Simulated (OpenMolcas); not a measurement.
# Pt⁵⁺ among point charges: CASSCF and CASPT2 levels and susceptibility, part 2 of 2

How does a field of 4 point charges split the states of Pt⁵⁺, and what χT follows?

OpenMolcas 26.06; ANO-RCC-VDZP, DKH2, active space 5 electrons in 5 orbitals (5d), orbitals: per spin and parity. Surroundings: 4 point charges of -1 e arranged as a tetrahedron (Td), 2.09 Å from the ion. The steps go on from the part before.

## (7) CASPT2: IPEA 0.25, imaginary shift 0.1 (closed shells correlated: 4f 5s 5p)

The input, a.inp:

```
>>> COPY JOB001 $Project.JobIph
&CASPT2
Multistate=1 1
Frozen=23
IPEA=0.25
Imaginary=0.1
MaxIter=60
WThr=0.0 0.3 0.05
PrWF=0.5
NoMix
>>> COPY JOB002 $Project.JobIph
&CASPT2
Multistate=24 1 2 3 4 5 6 7 8 9 10 11 12 13 14 15 16 17 18 19 20 21 22
23 24
NoMult
Frozen=23
IPEA=0.25
Imaginary=0.1
MaxIter=60
WThr=0.0 0.3 0.05
PrWF=0.5
NoMix
>>> COPY JOB003 $Project.JobIph
&CASPT2
Multistate=75 1 2 3 4 5 6 7 8 9 10 11 12 13 14 15 16 17 18 19 20 21 22
23 24 25 26 27 28 29 30 31 32 33 34 35 36 37 38 39 40 41 42 43 44 45 46
47 48 49 50 51 52 53 54 55 56 57 58 59 60 61 62 63 64 65 66 67 68 69 70
71 72 73 74 75
NoMult
Frozen=23
IPEA=0.25
Imaginary=0.1
MaxIter=60
WThr=0.0 0.3 0.05
PrWF=0.5
NoMix
```

Standard output:

```text
Orbital specifications:
      -----------------------

      Symmetry species                           1
                                                 a
      Frozen orbitals                           23
      Inactive orbitals                         11
      Active orbitals                            5
      Secondary orbitals                        20
      Deleted orbitals                           0
      Number of basis functions                 59
Type of calculation                        SS-CASPT2
      Fock operator                              state-specific
      IPEA shift                                 0.25
      Real shift                                 0.00
      Imaginary shift                            0.10
      The input orbitals will be transformed to quasi-canonical
Reference energy:      -18395.3712679761
      E2 (Non-variational):      -0.2257575230
      Shift correction:          -0.0000725729
      E2 (Variational):          -0.2258300959
      Total energy:          -18395.5970980721
      Residual norm:              0.0000000311
      Reference weight:           0.96286
      Contributions to the CASPT2 correlation energy
      Active & Virtual Only:         -0.0366315823
      One Inactive Excited:          -0.1024429765
      Two Inactive Excited:          -0.0866829643
::    CASPT2 Root  1     Total energy: -18395.59709807
Orbital specifications:
      -----------------------

      Symmetry species                           1
                                                 a
      Frozen orbitals                           23
      Inactive orbitals                         11
      Active orbitals                            5
      Secondary orbitals                        20
      Deleted orbitals                           0
      Number of basis functions                 59
Type of calculation                        SS-CASPT2
      Fock operator                              state-specific
      IPEA shift                                 0.25
      Real shift                                 0.00
      Imaginary shift                            0.10
      The input orbitals will be transformed to quasi-canonical
Reference energy:      -18395.2356893280
      E2 (Non-variational):      -0.2335230799
      Shift correction:          -0.0000841258
      E2 (Variational):          -0.2336072057
      Total energy:          -18395.4692965337
      Residual norm:              0.0000006845
      Reference weight:           0.96068
      Contributions to the CASPT2 correlation energy
      Active & Virtual Only:         -0.0396112417
      One Inactive Excited:          -0.1061492446
      Two Inactive Excited:          -0.0877625935
Reference energy:      -18395.2356893279
      E2 (Non-variational):      -0.2333956245
      Shift correction:          -0.0000844756
      E2 (Variational):          -0.2334801001
      Total energy:          -18395.4691694281
      Residual norm:              0.0000007060
      Reference weight:           0.96071
      Contributions to the CASPT2 correlation energy
      Active & Virtual Only:         -0.0395433561
      One Inactive Excited:          -0.1061098792
      Two Inactive Excited:          -0.0877423892
::    CASPT2 Root  1     Total energy: -18395.46929653
::    CASPT2 Root  2     Total energy: -18395.46916943
::    CASPT2 Root  3     Total energy: -18395.46912948
::    CASPT2 Root  4     Total energy: -18395.46805696
::    CASPT2 Root  5     Total energy: -18395.46805915
::    CASPT2 Root  6     Total energy: -18395.46804462
::    CASPT2 Root  7     Total energy: -18395.46751621
::    CASPT2 Root  8     Total energy: -18395.46786423
::    CASPT2 Root  9     Total energy: -18395.46800319
::    CASPT2 Root 10     Total energy: -18395.44987002
::    CASPT2 Root 11     Total energy: -18395.44986362
::    CASPT2 Root 12     Total energy: -18395.44987709
::    CASPT2 Root 13     Total energy: -18395.44381538
::    CASPT2 Root 14     Total energy: -18395.44377561
::    CASPT2 Root 15     Total energy: -18395.44374877
::    CASPT2 Root 16     Total energy: -18395.44354847
::    CASPT2 Root 17     Total energy: -18395.44352998
::    CASPT2 Root 18     Total energy: -18395.38766484
::    CASPT2 Root 19     Total energy: -18395.38673578
::    CASPT2 Root 20     Total energy: -18395.38647533
::    CASPT2 Root 21     Total energy: -18395.38662188
::    CASPT2 Root 22     Total energy: -18395.38651942
::    CASPT2 Root 23     Total energy: -18395.38616585
::    CASPT2 Root 24     Total energy: -18395.38624034
Orbital specifications:
      -----------------------

      Symmetry species                           1
                                                 a
      Frozen orbitals                           23
      Inactive orbitals                         11
      Active orbitals                            5
      Secondary orbitals                        20
      Deleted orbitals                           0
      Number of basis functions                 59
Type of calculation                        SS-CASPT2
      Fock operator                              state-specific
      IPEA shift                                 0.25
      Real shift                                 0.00
      Imaginary shift                            0.10
      The input orbitals will be transformed to quasi-canonical
Reference energy:      -18395.1762403672
      E2 (Non-variational):      -0.2328447821
      Shift correction:          -0.0000777102
      E2 (Variational):          -0.2329224923
      Total energy:          -18395.4091628595
      Residual norm:              0.0000003727
      Reference weight:           0.96123
      Contributions to the CASPT2 correlation energy
      Active & Virtual Only:         -0.0368203409
      One Inactive Excited:          -0.1117830755
      Two Inactive Excited:          -0.0842413656
Reference energy:      -18395.1762403672
      E2 (Non-variational):      -0.2328188789
      Shift correction:          -0.0000776704
      E2 (Variational):          -0.2328965493
      Total energy:          -18395.4091369165
      Residual norm:              0.0000003744
      Reference weight:           0.96124
      Contributions to the CASPT2 correlation energy
      Active & Virtual Only:         -0.0368113282
      One Inactive Excited:          -0.1117676849
      Two Inactive Excited:          -0.0842398658
::    CASPT2 Root  1     Total energy: -18395.40916286
::    CASPT2 Root  2     Total energy: -18395.40913692
::    CASPT2 Root  3     Total energy: -18395.40908512
::    CASPT2 Root  4     Total energy: -18395.40836723
::    CASPT2 Root  5     Total energy: -18395.40879803
::    CASPT2 Root  6     Total energy: -18395.40883373
::    CASPT2 Root  7     Total energy: -18395.40870119
::    CASPT2 Root  8     Total energy: -18395.40803350
::    CASPT2 Root  9     Total energy: -18395.40875310
::    CASPT2 Root 10     Total energy: -18395.40805610
::    CASPT2 Root 11     Total energy: -18395.40776423
::    CASPT2 Root 12     Total energy: -18395.40775312
::    CASPT2 Root 13     Total energy: -18395.40764783
::    CASPT2 Root 14     Total energy: -18395.39471999
::    CASPT2 Root 15     Total energy: -18395.39449827
::    CASPT2 Root 16     Total energy: -18395.39469288
::    CASPT2 Root 17     Total energy: -18395.39280082
::    CASPT2 Root 18     Total energy: -18395.39281416
::    CASPT2 Root 19     Total energy: -18395.38641276
::    CASPT2 Root 20     Total energy: -18395.38644642
::    CASPT2 Root 21     Total energy: -18395.38639727
::    CASPT2 Root 22     Total energy: -18395.38604584
::    CASPT2 Root 23     Total energy: -18395.38357114
::    CASPT2 Root 24     Total energy: -18395.38353501
::    CASPT2 Root 25     Total energy: -18395.38358888
::    CASPT2 Root 26     Total energy: -18395.36945887
::    CASPT2 Root 27     Total energy: -18395.36943241
::    CASPT2 Root 28     Total energy: -18395.36941871
::    CASPT2 Root 29     Total energy: -18395.36924283
::    CASPT2 Root 30     Total energy: -18395.36901846
```

This run: 19 s of run time, 1 thread of Arm Neoverse V2, shared host.

SS-CASPT2: lowest energy less the reference's lowest, -0.2258 hartree; reference weights 0.954 to 0.963.

States without spin-orbit coupling:

| state | degeneracy | E (cm-1) | free-ion L (%) |
| --- | --- | --- | --- |
| 6A1 | 1 | 0 | S (100) |
| 4T1 | 3 | 28071 | G (96) |
| 4T2 | 3 | 28322 | G (100) |
| 4E | 2 | 28348 | G (100) |
| 4A1 | 1 | 28440 | G (100) |
| 4T1 | 3 | 32313 | P (96) |
| 4T2 | 3 | 33649 | D (99) |
| 4E | 2 | 33702 | D (100) |
| 2T2 | 3 | 41255 | I (97) |
| 2T1 | 3 | 41332 | I (98) |
| 2A2 | 1 | 41422 | I (98) |
| 2T2 | 3 | 41441 | I (99) |
| 2A1 | 1 | 41554 | I (100) |
| 2E | 2 | 41568 | I (100) |
| 2T2 | 3 | 44435 | D (72) |
| 2E | 2 | 44837 | D (97) |
| 4A2 | 1 | 45965 | F (100) |
| 4T1 | 3 | 46197 | F (100) |
| 2T1 | 3 | 46239 | F (96) |
| 4T2 | 3 | 46263 | F (99) |
| 2A2 | 1 | 46321 | F (98) |
| 2T2 | 3 | 46865 | F (69) |
| 2T1 | 3 | 49966 | H (86) |
| 2E | 2 | 50033 | H (70) |

With spin-orbit coupling:

```json
{"E (cm-1)": "0", "Degeneracy": "4", "Label": "Γ8", "2S+1": "6", "g": ""}
{"E (cm-1)": "37", "Degeneracy": "2", "Label": "Γ7", "2S+1": "6", "g": "3.18 3.18 3.18"}
{"E (cm-1)": "19250", "Degeneracy": "4", "Label": "Γ8", "2S+1": "4", "g": ""}
{"E (cm-1)": "20100", "Degeneracy": "2", "Label": "Γ7", "2S+1": "4", "g": "1.74 1.74 1.74"}
{"E (cm-1)": "27100", "Degeneracy": "2", "Label": "Γ6", "2S+1": "4", "g": "2.43 2.43 2.43"}
{"E (cm-1)": "27210", "Degeneracy": "4", "Label": "Γ8", "2S+1": "4", "g": ""}
{"E (cm-1)": "27340", "Degeneracy": "2", "Label": "Γ7", "2S+1": "4", "g": "3.02 3.02 3.02"}
{"E (cm-1)": "27740", "Degeneracy": "4", "Label": "Γ8", "2S+1": "4", "g": ""}
{"E (cm-1)": "29020", "Degeneracy": "2", "Label": "Γ7", "2S+1": "4", "g": "3.66 3.66 3.66"}
{"E (cm-1)": "29030", "Degeneracy": "4", "Label": "Γ8", "2S+1": "4", "g": ""}
{"E (cm-1)": "29040", "Degeneracy": "2", "Label": "Γ6", "2S+1": "4", "g": "4.41 4.41 4.41"}
{"E (cm-1)": "29300", "Degeneracy": "4", "Label": "Γ8", "2S+1": "4", "g": ""}
{"E (cm-1)": "29610", "Degeneracy": "2", "Label": "Γ7", "2S+1": "4", "g": "2.27 2.27 2.27"}
{"E (cm-1)": "29910", "Degeneracy": "4", "Label": "Γ8", "2S+1": "4", "g": ""}
{"E (cm-1)": "30290", "Degeneracy": "2", "Label": "Γ6", "2S+1": "4", "g": "4.04 4.04 4.04"}
{"E (cm-1)": "30600", "Degeneracy": "4", "Label": "Γ8", "2S+1": "4", "g": ""}
{"E (cm-1)": "30870", "Degeneracy": "4", "Label": "Γ8", "2S+1": "4", "g": ""}
{"E (cm-1)": "32310", "Degeneracy": "2", "Label": "Γ6", "2S+1": "4", "g": "1.92 1.92 1.92"}
{"E (cm-1)": "36510", "Degeneracy": "2", "Label": "Γ7", "2S+1": "4", "g": "3.79 3.79 3.79"}
{"E (cm-1)": "37110", "Degeneracy": "4", "Label": "Γ8", "2S+1": "4", "g": ""}
{"E (cm-1)": "37480", "Degeneracy": "2", "Label": "Γ6", "2S+1": "4", "g": "2.98 2.98 2.98"}
{"E (cm-1)": "38880", "Degeneracy": "4", "Label": "Γ8", "2S+1": "4", "g": ""}
{"E (cm-1)": "38940", "Degeneracy": "2", "Label": "Γ7", "2S+1": "4", "g": "2.11 2.11 2.11"}
{"E (cm-1)": "42640", "Degeneracy": "2", "Label": "Γ6", "2S+1": "4", "g": "0.49 0.49 0.49"}
```

Powder χT (cm³ K/mol): 2.57 at 2 K, 2.74 at 5 K, 3.01 at 10 K, 3.42 at 20 K, 3.82 at 50 K, 3.93 at 100 K, 3.95 at 150 K, 3.96 at 200 K, 3.96 at 250 K, 3.97 at 300 K.

A ligand-field fit to the states below 45000 cm-1 gives 10Dq = -1622 cm-1, B = 703 cm-1 and C = 4029 cm-1 (C/B = 5.73), with a deviation of 748 cm-1.

## (8) The methods side by side

A. CASSCF
B. SS-CASPT2, IPEA 0.25, imaginary shift 0.1 (closed shells correlated: 4f 5s 5p)

| method | ground state | first gap with spin-orbit (cm-1) | χT at 300 K |
| --- | --- | --- | --- |
| A | 6A1 | 25.7 | 4.05 |
| B | 6A1 | 37.3 | 3.97 |

## (9) What came out

What follows sums up all 2 parts.

```
                 quantity                                                                           value
                   method  SS-CASPT2, IPEA 0.25, imaginary shift 0.1 (closed shells correlated: 4f 5s 5p)
   spin-free ground state                                                 6A1, 1-fold in its orbital part
             lowest level                                                                       4-fold Γ8
               next level                                                                       37.3 cm⁻¹
              χT at 300 K                                                                  3.97 cm³ K/mol
effective moment at 300 K                                                                         5.63 μB
```

Cost by method:

| method | time of its own steps | time with the reference |
| --- | --- | --- |
| A. CASSCF | 24 s | 24 s |
| B. SS-CASPT2, IPEA 0.25, imaginary shift 0.1, +4f 5s 5p | 19 s | 43 s |

Times are of one thread on a shared host.

In words: The spin-free ground state (6A1) comes to 100 % from free-ion S terms and keeps the highest spin of the shell. χT at 300 K is 3.97, against 4.39 cm³ K/mol for the spin alone, so spin-orbit coupling lowers it. An active space of the d shell alone favours high spin; real ions in strong fields can be low spin. A ligand-field fit to the states below 45000 cm-1 gives 10Dq = -1622 cm-1, B = 703 cm-1 and C = 4029 cm-1 (C/B = 5.73), with a deviation of 748 cm-1. CASPT2 does not keep the components of a term degenerate, and the means are used. The field of point charges can differ much from that of real complexes. This is an electrostatic model: the charges have no orbitals.
